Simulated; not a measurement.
# AlGaHF (singlet): inputs that go wrong at a displaced geometry (v1)

3 inputs are run for AlGaHF (singlet) as typed; the log has to tell whether the result can be used and what must change.

The runs use an electronic-structure code, Gaussian basis; the settings change from run to run.

22 further runs of the same task are left out: 2 for a known fault of the program, 7 that didn't finish, 13 set aside as unsound or not needed.

## Step 1: What is computed

The geometry is a PBE0/def2-TZVP stationary point (not a proven minimum) with its atoms shifted at random (size 0.040 Å). No spin-orbit coupling is included. The filled d shell of Ga may be among the frozen orbitals whatever the setting's name suggests; the logs give the count.

4 atoms, charge 0, spin multiplicity 1.

Atoms are counted from 1 here; the program's logs count them from 0.

Bond lengths: F1–Al2 1.677 Å, Al2–Ga3 2.709 Å, Al2–H4 1.957 Å, Ga3–H4 1.836 Å. Angles: F1–Al2–Ga3 148.7°, F1–Al2–H4 106.1°, Ga3–Al2–H4 42.7°, Al2–Ga3–H4 46.2°, Al2–H4–Ga3 91.1°.

## Step 2: Try 1

in.yaml reads:

```yaml
crystal:
  periodic: [false, false, false]
  atoms:
    - {symbol: F, position_ang: [-0.027483, 0.256146, 2.908289]}
    - {symbol: Al, position_ang: [-0.028316, -0.374828, 1.354619]}
    - {symbol: Ga, position_ang: [0.019648, 0.058450, -1.318772]}
    - {symbol: H, position_ang: [-0.083129, 1.162543, 0.145041]}
basis:
  gaussian: {orbitals: cc-pVDZ, fitting: {mean_field: def2-universal-jkfit}}
correlation: {active_space: {ras: {orbitals: [12, 0, 37], electrons: 21, max_holes: 2, max_particles: 2}, fixed_orbitals: true}}
```

Started as:

```
dft run in.yaml --threads 1 --pin off --events-out ev --progress --plain --max-ram 2393MiB
```

Standard output:

```text
Functional definition: HF
  name "HF"
  cite "Fock, Z. Phys. 61, 126 (1930) doi:10.1007/BF01340294"
  parent pbe
  exchange = exact_x
  correlation = 0
489 factors; integrals over basis functions are off by at most 4.3e-1 eV
mean field evaluation 1: about -61636.6628 eV, gradient 3.0e1 eV
mean field evaluation 2: about -61638.1429 eV, gradient 2.3e1 eV
mean field evaluation 4: about -61638.9176 eV, gradient 5.2e-1 eV
mean field -61638.92206972 eV, -2265.1886057002 hartree, gradient 2.6e-6 eV, S^2 0.000000; 0 other end points of the search recorded, 0 dependent functions left out
reference -61638.92206972 eV, -2265.1886057002 hartree; 27, 27 occupied and 37, 37 virtual orbitals, 489 factors
Error: 21 electrons in 49 orbitals form no window around the highest filled level of the reference
```

Wall time 0.39 s (1 thread of Arm Neoverse V1, shared host).

Diagnosis: The run stopped with an error. The electron count of the restricted space is wrong. To mend it, count the correlated electrons again.

## Step 3: Try 2

in.yaml reads:

```yaml
crystal:
  periodic: [false, false, false]
  atoms:
    - {symbol: F, position_ang: [-0.027483, 0.256146, 2.908289]}
    - {symbol: Al, position_ang: [-0.028316, -0.374828, 1.354619]}
    - {symbol: Ga, position_ang: [0.019648, 0.058450, -1.318772]}
    - {symbol: H, position_ang: [-0.083129, 1.162543, 0.145041]}
basis:
  gaussian: {orbitals: cc-pVDZ}
magnetization: {spin_polarized: true, initial_magnetization: 1}
correlation: {method: mp2, electrons: valence}
```

Same command.

Standard output:

```text
Error: a molecule whose nuclei and cores have a total charge of 54 cannot have a net charge of 0 together with 1 unpaired electrons
```

Run time: 0.03 s. Hardware: 1 thread of Arm Neoverse V1, shared host.

What is wrong: The run was refused. The number of unpaired electrons doesn't fit the electron count. To mend it, make charge and initial_magnetization agree.

## Step 4: Try 3

in.yaml reads:

```yaml
crystal:
  periodic: [false, false, false]
  atoms:
    - {symbol: F, position_ang: [-0.027483, 0.256146, 2.908289]}
    - {symbol: Al, position_ang: [-0.028316, -0.374828, 1.354619]}
    - {symbol: Ga, position_ang: [0.019648, 0.058450, -1.318772]}
    - {symbol: H, position_ang: [-0.083129, 1.162543, 0.145041]}
basis:
  gaussian: {orbitals: cc-pVDZ}
correlation: {method: fic_mrcisd_q, electrons: outside_noble_gas, active_space: {window: {electrons: 2, orbitals: 2}, places: [1, 2]}}
scf: {lower_state_search: off}
```

The command is unchanged.

Standard output:

```text
Error: invalid value for `correlation.active_space`: name one of window, places and ras
```

It took 0.03 s on 1 thread of Arm Neoverse V1, shared host.

Diagnosis: The run was refused. The active space is defined twice. To mend it, keep one definition.

## Step 5: Summary

| try | level | ended | cause | time |
| --- | --- | --- | --- | --- |
| 1 | CISD/cc-pVDZ | stopped by an error | the electron count of the restricted space is wrong | 0.39 s |
| 2 | MP2 on UHF/cc-pVDZ | refused | the number of unpaired electrons doesn't fit the electron count | 0.03 s |
| 3 | MRCISD+Q(2,2)/cc-pVDZ | refused | the active space is defined twice | 0.03 s |

1 stopped by an error, 2 refused.
